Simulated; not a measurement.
# GaP: a line through an energy map, part 2 of 2

One line of a two-coordinate grid on GaP (P6_3mc, No. 186; 4 atoms in the cell): shift of Ga1 along [0 0 1] is varied, at volume per atom at fixed shape = 18.23 Å³.

DFT PBEsol, scalar-relativistic, plane waves, PAW. The steps go on from the part before.

## Step 6: Point (0.094 Å, 18.23 Å³)

input.yaml reads:

```yaml
crystal:
  lattice:
    - [3.7099840758, 0.0, 0.0]
    - [-1.8549920379, 3.2129404573, 0.0]
    - [0.0, 0.0, 6.1157933955]
  atoms:
    - { symbol: Ga, position: [0.6666666667, 0.3333333333, 0.5149367925] }
    - { symbol: Ga, position: [0.3333333333, 0.6666666667, 0.0149367925] }
    - { symbol: P, position: [0.6666666667, 0.3333333333, 0.8739394569] }
    - { symbol: P, position: [0.3333333333, 0.6666666667, 0.3739394569] }
basis:
  ecutwfc: 420
kpoints:
  mp_grid: { grid: [9, 9, 4] }
hamiltonian:
  xc: pbesol
  pseudopotentials: { kind: paw, paw: { folder: soft_1 } }
scf:
  occupations: { method: gaussian, width: 0.05 }
output:
  forces: true
  stress: true
  eigenvalues: true
```

Started as:

```bash
> dft run input.yaml --threads 1 --pin off --max-ram 2048MiB --backend cpu --events-out ev --progress --plain --runs-dir out
```

Output:

```text
Warning: <dir> the record states the generating functional pbe (its physics header spells it `PBE`), which answers neither for hamiltonian.xc's functional nor for the pbesol family's — results may be inconsistent (PPs are generated against a specific XC)
Warning: <dir> the record states the generating functional pbe (its physics header spells it `PBE`), which answers neither for hamiltonian.xc's functional nor for the pbesol family's — results may be inconsistent (PPs are generated against a specific XC)
Warning: RAYON_NUM_THREADS=1 ignored (pool sized by the plan → 1); use --threads N
Engine: dft, aarch64-unknown-linux-gnu
Pseudopotentials: kind: paw
Pseudopotential: Ga, paw, valence charge 13, recommended cutoff 420 eV (normal), <dir>
Pseudopotential: P, paw, valence charge 5, recommended cutoff 420 eV (normal), <dir>
Functional definition: PBEsol
  exchange = pbesol_x
  correlation = pbesol_c
Crystal: 4 atoms, lattice volume = 72.900 Å³
Basis set: ecut = 420 eV, 1401 PW (Γ), exchange–correlation on 50×50×90 points (8 copies of the dense FFT grid, shifted against one another)
Bands: 22, of which v1, the nominal top of the filled ones, is band 18 counted from 1 (17 counted from 0)
Symmetry: 12 space group operations
Space group: P63mc (ITA 186), of the structure as read, at distance tolerance 4.2e-5 Å
k-points: 36 of 324 (time reversal used)
Non-local potential: Ga, projectors of the file, l = 0: 2, l = 1: 2, l = 2: 3, l = 3: 1
Non-local potential: P, projectors of the file, l = 0: 2, l = 1: 2, l = 2: 1
PAW form: soft (Blöchl's): semilocal exchange-correlation on the pseudo side does not see the compensation charge
PAW frozen core: Ga, regenerated for the run's functional, and the local potential with it (the file was generated under x = pbe(κ = 0.804, μ = 0.2195149727645171), c = pbe(β = 0.06672455060314922))
PAW frozen core: P, regenerated for the run's functional, and the local potential with it (the file was generated under x = pbe(κ = 0.804, μ = 0.2195149727645171), c = pbe(β = 0.06672455060314922))
PAW one-centre angular grid: Ga, 590 points (default); XC on 64 Gauss nodes
PAW one-centre angular grid: P, 110 points (default); XC on 64 Gauss nodes
Initial density: superposition of atomic densities (chi_scale 0.1, normalization cell, long waves kept (reshape's long-wave potential 0.00 eV rms))
Initial wavefunctions: pseudopotential atomic-orbital guess
Functional: x = pbesol(κ = 0.804, μ = 0.12345679012345678), c = pbesol(β = 0.046)
SCF iter   1: F=—  HF=-8968.136282 eV  |F-HF|=—  |Δ(HF+E_count)|=         —  Δρ=4.86e-2  dr2=1.42e0  ethr=3.10e-3  ⟨swp⟩=6.9  Hψ=4202  notcnv=0
preconditioner: auto → Resta (q_TF=auto, 2.426 Å⁻¹)  ε∞=4.4  [insulator: Δε(μ)=1.635 eV  Ē_g=14.056 eV  σ=0.050 eV  W_gap=1.00  n_scr=22 (ndim 8)  ℏωp=26.1 eV  f_vac=0.000  D(μ)=0.00/eV (n_scr^D=0)  ε∞_Penn≈4.4]
SCF iter   2: F=—  HF=-8967.847608 eV  |F-HF|=—  |Δ(HF+E_count)|=   2.89e-1  Δρ=2.81e-2  dr2=4.25e-1  ethr=3.10e-3  ⟨swp⟩=2.4  Hψ=1329  notcnv=0
SCF iter   3: F=—  HF=-8967.781334 eV  |F-HF|=—  |Δ(HF+E_count)|=   6.63e-2  Δρ=6.25e-3  dr2=2.45e-2  ethr=1.18e-3  ⟨swp⟩=2.1  Hψ=1543  notcnv=0
SCF iter   4: F=—  HF=-8967.757494 eV  |F-HF|=—  |Δ(HF+E_count)|=   2.38e-2  Δρ=2.30e-3  dr2=5.80e-3  ethr=6.81e-5  ⟨swp⟩=2.1  Hψ=1587  notcnv=0
SCF iter   5: F=—  HF=-8967.757619 eV  |F-HF|=—  |Δ(HF+E_count)|=   1.25e-4  Δρ=9.13e-4  dr2=6.27e-4  ethr=1.61e-5  ⟨swp⟩=2.1  Hψ=1443  notcnv=0
SCF iter   6: F=—  HF=-8967.758167 eV  |F-HF|=—  |Δ(HF+E_count)|=   5.48e-4  Δρ=1.27e-4  dr2=1.49e-5  ethr=1.74e-6  ⟨swp⟩=3.0  Hψ=1452  notcnv=0
SCF iter   7: F=—  HF=-8967.758193 eV  |F-HF|=—  |Δ(HF+E_count)|=   2.68e-5  Δρ=3.31e-5  dr2=6.02e-7  ethr=4.13e-8  ⟨swp⟩=2.8  Hψ=1511  notcnv=0
SCF iter   8: F=-8967.758195 eV  HF=-8967.758195 eV  |F-HF|=4.18e-8  |Δ(HF+E_count)|=   1.21e-6  Δρ=6.06e-6  dr2=3.23e-8  ethr=2.78e-10  ⟨swp⟩=7.5  Hψ=3969  notcnv=0
SCF 1 converged in 8 iterations: F = -8967.758195 eV  dr2 = 3.23e-8
SCF converged after 8 iterations
Free energy (F): -8967.758195 eV
Harris-Foulkes:  -8967.758195 eV  (|F-HF|=4.18e-8)
Internal energy: -8967.758195 eV  (E = F + TS)
E sigma→0 (E₀):  -8967.758195 eV
Fermi energy:    9.259108 eV
--- Per-component energies (eV) ---
  E_band       = -81.761811
  E_kinetic    = 368.598570
  E_local      = -3216.380459  (includes V_loc(G=0)·N_el)
  E_nonlocal   = -117.403313
  E_hartree    = 1976.686651
  E_xc         = -273.799443
  E_vxc        = -239.174822  (∫ρ·V_xc dr)
  E_paw        = -4991.253253  (= ΣΔE_a)
  E_vpaw       = -830.773513  (= ΣTr[D̂ρ^β])
  E_aug_tail   = -0.000384  (compensation charges beyond the density's cutoff)
  E_ewald      = -2716.024715
  E_core_change = 1.818150  (= ΣΔE_core)
  E_smearing   = -0.000000  (= −TS)
  E_closure    = -0.000000  (closes the sum)
  Σ components = -8967.758195   (vs F -8967.758195, Δ=0.00e0)
--- Forces (eV/Å), atoms counted from 1 ---
  atom   1  Ga     0.00000000    -0.00000000    -1.30891661
  atom   2  Ga     0.00000000     0.00000000    -1.30891661
  atom   3  P      0.00000000     0.00000000     1.30891950
  atom   4  P      0.00000000    -0.00000000     1.30891950
  max |Σ_I F_I| component: 5.78e-6 eV/Å
--- Stress (GPa, compression-positive) ---
        7.420272       0.000000       0.000000
        0.000000       7.420272       0.000000
        0.000000       0.000000      16.930017
  P = ⅓ Tr σ = 10.5902 GPa (105.902 kbar)
--- Band table (eV; the first three rows and the last of 36) ---
  k-point 0: bands = ["-6.5675", "-6.4707", "-6.4038", "-6.4038", "-6.3777", "-6.3777", "-6.3034", "-6.3034", "-6.2767", "-6.2767", "-4.9826", "-2.4382", "0.6764", "7.0923", "7.0923", "7.9250", "8.6502", "8.6502", "10.2063", "11.1035", "11.9680", "11.9680"]
  k-point 1: bands = ["-6.5541", "-6.4860", "-6.4009", "-6.4009", "-6.3824", "-6.3824", "-6.2986", "-6.2986", "-6.2797", "-6.2797", "-4.7535", "-3.1142", "1.7561", "6.3305", "7.2684", "7.2684", "8.3446", "8.3446", "10.4149", "11.8013", "12.2247", "12.2247"]
  k-point 2: bands = ["-6.5209", "-6.5209", "-6.3926", "-6.3926", "-6.3926", "-6.3926", "-6.2883", "-6.2883", "-6.2883", "-6.2883", "-4.0915", "-4.0915", "3.9045", "3.9045", "7.7479", "7.7479", "7.7479", "7.7479", "11.0213", "11.0213", "12.8744", "12.8744"]
  k-point 35: bands = ["-6.5665", "-6.5665", "-6.3773", "-6.3773", "-6.3656", "-6.3656", "-6.2940", "-6.2940", "-6.2903", "-6.2903", "-1.7365", "-1.7365", "1.3067", "1.3067", "3.9764", "3.9764", "6.3270", "6.3270", "10.9419", "10.9419", "12.9421", "12.9421"]
```

Wall time 12 s (1 thread of Arm Neoverse N1, shared host); peak memory 0.34 GiB.

That is 83 meV/atom from the zero.

## Step 7: The run at (0.188 Å, 18.23 Å³)

input.yaml, as its differences from that of step 6:

```diff
@@ -6,4 +6,4 @@
   atoms:
-    - { symbol: Ga, position: [0.6666666667, 0.3333333333, 0.5149367925] }
-    - { symbol: Ga, position: [0.3333333333, 0.6666666667, 0.0149367925] }
+    - { symbol: Ga, position: [0.6666666667, 0.3333333333, 0.5298130419] }
+    - { symbol: Ga, position: [0.3333333333, 0.6666666667, 0.0298130419] }
     - { symbol: P, position: [0.6666666667, 0.3333333333, 0.8739394569] }
@@ -23 +23,5 @@
   eigenvalues: true
+  write_density: true
+  write_potential: true
+  elf: true
+  volumetric_format: npy
```

Started as:

```bash
> dft run input.yaml --threads 1 --pin off --max-ram 2048MiB --backend cpu --events-out ev --progress --plain --runs-dir out
```

Output:

```text
[... 35 lines left out ...]
SCF 1 converged in 8 iterations: F = -8967.363484 eV  dr2 = 4.02e-8
SCF converged after 8 iterations
Free energy (F): -8967.363484 eV
Harris-Foulkes:  -8967.363484 eV  (|F-HF|=3.52e-8)
Internal energy: -8967.363484 eV  (E = F + TS)
E sigma→0 (E₀):  -8967.363484 eV
Fermi energy:    9.182157 eV
--- Per-component energies (eV) ---
  E_band       = -83.326432
  E_kinetic    = 368.958280
  E_local      = -3219.318176  (includes V_loc(G=0)·N_el)
  E_nonlocal   = -117.502341
  E_hartree    = 1976.921816
  E_xc         = -273.970934
  E_vxc        = -239.365523  (∫ρ·V_xc dr)
  E_paw        = -4990.815634  (= ΣΔE_a)
  E_vpaw       = -829.939786  (= ΣTr[D̂ρ^β])
  E_aug_tail   = -0.000381  (compensation charges beyond the density's cutoff)
  E_ewald      = -2713.454265
  E_core_change = 1.818150  (= ΣΔE_core)
  E_smearing   = -0.000000  (= −TS)
  E_closure    = -0.000000  (closes the sum)
  Σ components = -8967.363484   (vs F -8967.363484, Δ=0.00e0)
--- Forces (eV/Å), atoms counted from 1 ---
  atom   1  Ga     0.00000000    -0.00000000    -3.11289193
  atom   2  Ga     0.00000000     0.00000000    -3.11289193
  atom   3  P     -0.00000000     0.00000000     3.11288968
  atom   4  P      0.00000000    -0.00000000     3.11288968
  max |Σ_I F_I| component: 4.49e-6 eV/Å
--- Stress (GPa, compression-positive) ---
        4.841333       0.000000       0.000000
        0.000000       4.841333       0.000000
        0.000000       0.000000      26.293744
  P = ⅓ Tr σ = 11.9921 GPa (119.921 kbar)
--- Band table (eV; the first three rows and the last of 36) ---
  k-point 0: bands = ["-6.6790", "-6.6299", "-6.4622", "-6.4622", "-6.4257", "-6.4257", "-6.3717", "-6.3717", "-6.3520", "-6.3520", "-4.9546", "-2.3303", "0.3461", "7.1157", "7.1157", "7.5607", "8.7846", "8.7846", "10.3862", "11.0930", "11.9416", "11.9416"]
  k-point 1: bands = ["-6.6699", "-6.6343", "-6.4580", "-6.4580", "-6.4324", "-6.4324", "-6.3677", "-6.3677", "-6.3536", "-6.3536", "-4.7332", "-3.0733", "1.4917", "6.0537", "7.2997", "7.2997", "8.4461", "8.4461", "10.5936", "11.8660", "12.2328", "12.2328"]
  k-point 2: bands = ["-6.6499", "-6.6499", "-6.4464", "-6.4464", "-6.4464", "-6.4464", "-6.3596", "-6.3596", "-6.3596", "-6.3596", "-4.0773", "-4.0773", "3.6613", "3.6613", "7.8047", "7.8047", "7.8047", "7.8047", "11.1917", "11.1917", "12.9367", "12.9367"]
  k-point 35: bands = ["-6.6722", "-6.6722", "-6.4565", "-6.4565", "-6.4356", "-6.4356", "-6.3652", "-6.3652", "-6.3510", "-6.3510", "-1.8219", "-1.8219", "1.4082", "1.4082", "4.0712", "4.0712", "6.2078", "6.2078", "10.8484", "10.8484", "12.7891", "12.7891"]
```

Run time: 17 s. Hardware: 1 thread of Arm Neoverse N1, shared host; peak memory 0.35 GiB.

Density in a lattice plane of the grid's cell (edges 3.71 and 6.12 Å, at 0.333 of the third edge), which holds Ga and P.

Ten even steps from ' ' (0.05 e/Å³) to '@' (34.19 e/Å³):
```
                            
                            
                            
                            
                            
                            
                            
                  ::..      
                --@@##..    
                ::%%**..    
                  ....      
                            
                            
                            
                            
                            
                            
                            
                            
                            
```
Columns run along the first of these edges and rows up along the second, over one cell in 14 and 20 even steps from the bottom left corner. Atoms in the plane (fractional): Ga at (0.67, 0.53), P at (0.67, 0.87).

ELF in the same plane.

Ten even steps from '0' (0.00) to '9' (0.87):
```
74335899623799
85336897200499
74225886100388
52113688645787
41002579999986
21001367788775
21001233333333
22112222100122
34444321000022
56666431000023
78887642101134
88888753222236
77777754222346
56666542211234
45555321000012
23443210000001
22332211000011
22222233333332
32223466766765
53224689877898
```
Columns run along the first of these edges and rows up along the second, over one cell in 14 and 20 even steps from the bottom left corner. Atoms in the plane (fractional): Ga at (0.67, 0.53), P at (0.67, 0.87).

Both are smooth fields of the valence electrons: close to the nuclei they are not physical.

Outside the cores ELF peaks at 0.91 on the P–Ga line, 0.8 Å from P.

Energy on the map's scale: 181 meV/atom.

## Step 8: The run at (0.282 Å, 18.23 Å³)

input.yaml, as its differences from that of step 7:

```diff
@@ -6,4 +6,4 @@
   atoms:
-    - { symbol: Ga, position: [0.6666666667, 0.3333333333, 0.5298130419] }
-    - { symbol: Ga, position: [0.3333333333, 0.6666666667, 0.0298130419] }
+    - { symbol: Ga, position: [0.6666666667, 0.3333333333, 0.5446892912] }
+    - { symbol: Ga, position: [0.3333333333, 0.6666666667, 0.0446892912] }
     - { symbol: P, position: [0.6666666667, 0.3333333333, 0.8739394569] }
@@ -23,5 +23 @@
   eigenvalues: true
-  write_density: true
-  write_potential: true
-  elf: true
-  volumetric_format: npy
```

Started as:

```bash
> dft run input.yaml --threads 1 --pin off --max-ram 2048MiB --backend cpu --events-out ev --progress --plain --runs-dir out
```

Output:

```text
Warning: <dir> the record states the generating functional pbe (its physics header spells it `PBE`), which answers neither for hamiltonian.xc's functional nor for the pbesol family's — results may be inconsistent (PPs are generated against a specific XC)
Warning: <dir> the record states the generating functional pbe (its physics header spells it `PBE`), which answers neither for hamiltonian.xc's functional nor for the pbesol family's — results may be inconsistent (PPs are generated against a specific XC)
Warning: RAYON_NUM_THREADS=1 ignored (pool sized by the plan → 1); use --threads N
[... 7 set-up lines as earlier in the session ...]
Crystal: 4 atoms, lattice volume = 72.900 Å³
Basis set: ecut = 420 eV, 1401 PW (Γ), exchange–correlation on 50×50×90 points (8 copies of the dense FFT grid, shifted against one another)
Bands: 22, of which v1, the nominal top of the filled ones, is band 18 counted from 1 (17 counted from 0)
[... 2 set-up lines as earlier in the session ...]
k-points: 36 of 324 (time reversal used)
[... 10 set-up lines as earlier in the session ...]
SCF iter   1: F=—  HF=-8967.015164 eV  |F-HF|=—  |Δ(HF+E_count)|=         —  Δρ=4.87e-2  dr2=1.55e0  ethr=3.10e-3  ⟨swp⟩=6.9  Hψ=4171  notcnv=0
preconditioner: auto → Resta (q_TF=auto, 2.426 Å⁻¹)  ε∞=4.5  [insulator: Δε(μ)=0.870 eV  Ē_g=14.011 eV  σ=0.050 eV  W_gap=1.00  n_scr=22 (ndim 8)  ℏωp=26.1 eV  f_vac=0.000  D(μ)=0.00/eV (n_scr^D=0)  ε∞_Penn≈4.5]
SCF iter   2: F=—  HF=-8966.681700 eV  |F-HF|=—  |Δ(HF+E_count)|=   3.33e-1  Δρ=2.80e-2  dr2=4.33e-1  ethr=3.10e-3  ⟨swp⟩=3.1  Hψ=1517  notcnv=0
SCF iter   3: F=—  HF=-8966.616553 eV  |F-HF|=—  |Δ(HF+E_count)|=   6.51e-2  Δρ=6.68e-3  dr2=2.81e-2  ethr=1.20e-3  ⟨swp⟩=2.1  Hψ=1574  notcnv=0
SCF iter   4: F=—  HF=-8966.591000 eV  |F-HF|=—  |Δ(HF+E_count)|=   2.56e-2  Δρ=2.51e-3  dr2=6.52e-3  ethr=7.80e-5  ⟨swp⟩=2.1  Hψ=1586  notcnv=0
SCF iter   5: F=—  HF=-8966.590879 eV  |F-HF|=—  |Δ(HF+E_count)|=   1.21e-4  Δρ=8.63e-4  dr2=6.14e-4  ethr=1.81e-5  ⟨swp⟩=2.4  Hψ=1442  notcnv=0
SCF iter   6: F=—  HF=-8966.591347 eV  |F-HF|=—  |Δ(HF+E_count)|=   4.68e-4  Δρ=1.31e-4  dr2=1.49e-5  ethr=1.70e-6  ⟨swp⟩=3.0  Hψ=1459  notcnv=0
SCF iter   7: F=—  HF=-8966.591375 eV  |F-HF|=—  |Δ(HF+E_count)|=   2.81e-5  Δρ=2.97e-5  dr2=4.64e-7  ethr=4.15e-8  ⟨swp⟩=2.3  Hψ=1232  notcnv=0
SCF iter   8: F=-8966.591376 eV  HF=-8966.591376 eV  |F-HF|=3.67e-8  |Δ(HF+E_count)|=   8.19e-7  Δρ=6.78e-6  dr2=3.71e-8  ethr=2.78e-10  ⟨swp⟩=7.2  Hψ=4001  notcnv=0
SCF 1 converged in 8 iterations: F = -8966.591376 eV  dr2 = 3.71e-8
SCF converged after 8 iterations
Free energy (F): -8966.591376 eV
Harris-Foulkes:  -8966.591376 eV  (|F-HF|=3.67e-8)
Internal energy: -8966.591376 eV  (E = F + TS)
E sigma→0 (E₀):  -8966.591376 eV
Fermi energy:    9.072132 eV
--- Per-component energies (eV) ---
  E_band       = -86.191828
  E_kinetic    = 369.719435
  E_local      = -3226.881616  (includes V_loc(G=0)·N_el)
  E_nonlocal   = -117.659967
  E_hartree    = 1978.387702
  E_xc         = -274.345790
  E_vxc        = -239.788235  (∫ρ·V_xc dr)
  E_paw        = -4989.987428  (= ΣΔE_a)
  E_vpaw       = -828.353885  (= ΣTr[D̂ρ^β])
  E_aug_tail   = -0.000380  (compensation charges beyond the density's cutoff)
  E_ewald      = -2707.641482
  E_core_change = 1.818150  (= ΣΔE_core)
  E_smearing   = -0.000000  (= −TS)
  E_closure    = 0.000000  (closes the sum)
  Σ components = -8966.591376   (vs F -8966.591376, Δ=0.00e0)
--- Forces (eV/Å), atoms counted from 1 ---
  atom   1  Ga     0.00000000    -0.00000000    -5.47905895
  atom   2  Ga    -0.00000000     0.00000000    -5.47905895
  atom   3  P     -0.00000000     0.00000000     5.47905936
  atom   4  P      0.00000000    -0.00000000     5.47905936
  max |Σ_I F_I| component: 8.26e-7 eV/Å
--- Stress (GPa, compression-positive) ---
        2.640589       0.000000       0.000000
        0.000000       2.640589       0.000000
        0.000000       0.000000      39.499241
  P = ⅓ Tr σ = 14.9268 GPa (149.268 kbar)
--- Band table (eV; the first three rows and the last of 36) ---
  k-point 0: bands = ["-6.8864", "-6.8788", "-6.5845", "-6.5845", "-6.5318", "-6.5318", "-6.4872", "-6.4872", "-6.4810", "-6.4810", "-4.9227", "-2.2495", "0.0511", "7.1187", "7.1187", "7.2144", "8.8878", "8.8878", "10.5677", "11.0625", "11.9174", "11.9174"]
  k-point 1: bands = ["-6.8796", "-6.8756", "-6.5786", "-6.5786", "-6.5422", "-6.5422", "-6.4846", "-6.4846", "-6.4793", "-6.4793", "-4.7107", "-3.0529", "1.2570", "5.7872", "7.3095", "7.3095", "8.5179", "8.5179", "10.7738", "11.8835", "12.2429", "12.2429"]
  k-point 2: bands = ["-6.8727", "-6.8727", "-6.5623", "-6.5623", "-6.5623", "-6.5623", "-6.4801", "-6.4801", "-6.4801", "-6.4801", "-4.0690", "-4.0690", "3.4354", "3.4354", "7.8364", "7.8364", "7.8364", "7.8364", "11.3601", "11.3601", "12.9977", "12.9977"]
  k-point 35: bands = ["-6.8762", "-6.8762", "-6.5867", "-6.5867", "-6.5686", "-6.5686", "-6.4852", "-6.4852", "-6.4594", "-6.4594", "-1.9315", "-1.9315", "1.5083", "1.5083", "4.1488", "4.1488", "6.1300", "6.1300", "10.6942", "10.6942", "12.6426", "12.6426"]
```

It took 12 s on 1 thread of Arm Neoverse N1, shared host; peak memory 0.34 GiB.

That is 374 meV/atom from the zero.

## Step 9: What came out

This closing draws on all 2 parts.

```
shift of Ga1 along [0 0 1], its symmetry partners moved as symmetry demands (measured in the relaxed cell) (Å)  step  energy (meV/atom)  slope (meV/atom per Å)  pressure (GPa)  band gap on the k-mesh (eV)  largest force on an atom (eV/Å)
                                                                                                        −0.282     3                223                    −933           13.20                         0.50                             1.93
                                                                                                        −0.188     4                141                    −782           11.88                         0.73                             1.61
                                                                                                        −0.094     5                 80                    −483           10.85                         1.07                             1.00
                                                                                                         0.000     –                 55                     −19           10.32                         1.27                             0.04
                                                                                                         0.094     6                 83                     633           10.59                         1.22                             1.31
                                                                                                         0.188     7                181                    1506           11.99                         0.80                             3.11
                                                                                                         0.282     8                374                    2652           14.93                         0.37                             5.48
```

Energies count from the relaxed crystal. Rows without a step come from runs not printed here or follow by symmetry. Slopes come from the forces (and the stress, where the cell changes), not from differences of energies.

**Reading.** The lowest point of the line is at 0.000 Å, 55 meV/atom from the zero. Energies and slopes round the minimum, fitted together, put the minimum at 0.0033 Å, with a curvature of about 6000 meV/atom per Å². The well is lopsided: two grid steps out, the energy rises by 86 meV/atom towards smaller values and 126 meV/atom towards larger ones. The highest point computed, at 0.282 Å, lies 319 meV/atom above the lowest. This is one cut through a surface in two coordinates; the map's lowest point lies off it. With the other coordinates free, the energies away from the reference would be the same or lower. The gap on the mesh closes on part of the grid.

The gaps are Kohn-Sham values of a semilocal functional, not quasiparticle or optical gaps. Such gaps usually fall short of the measured ones.
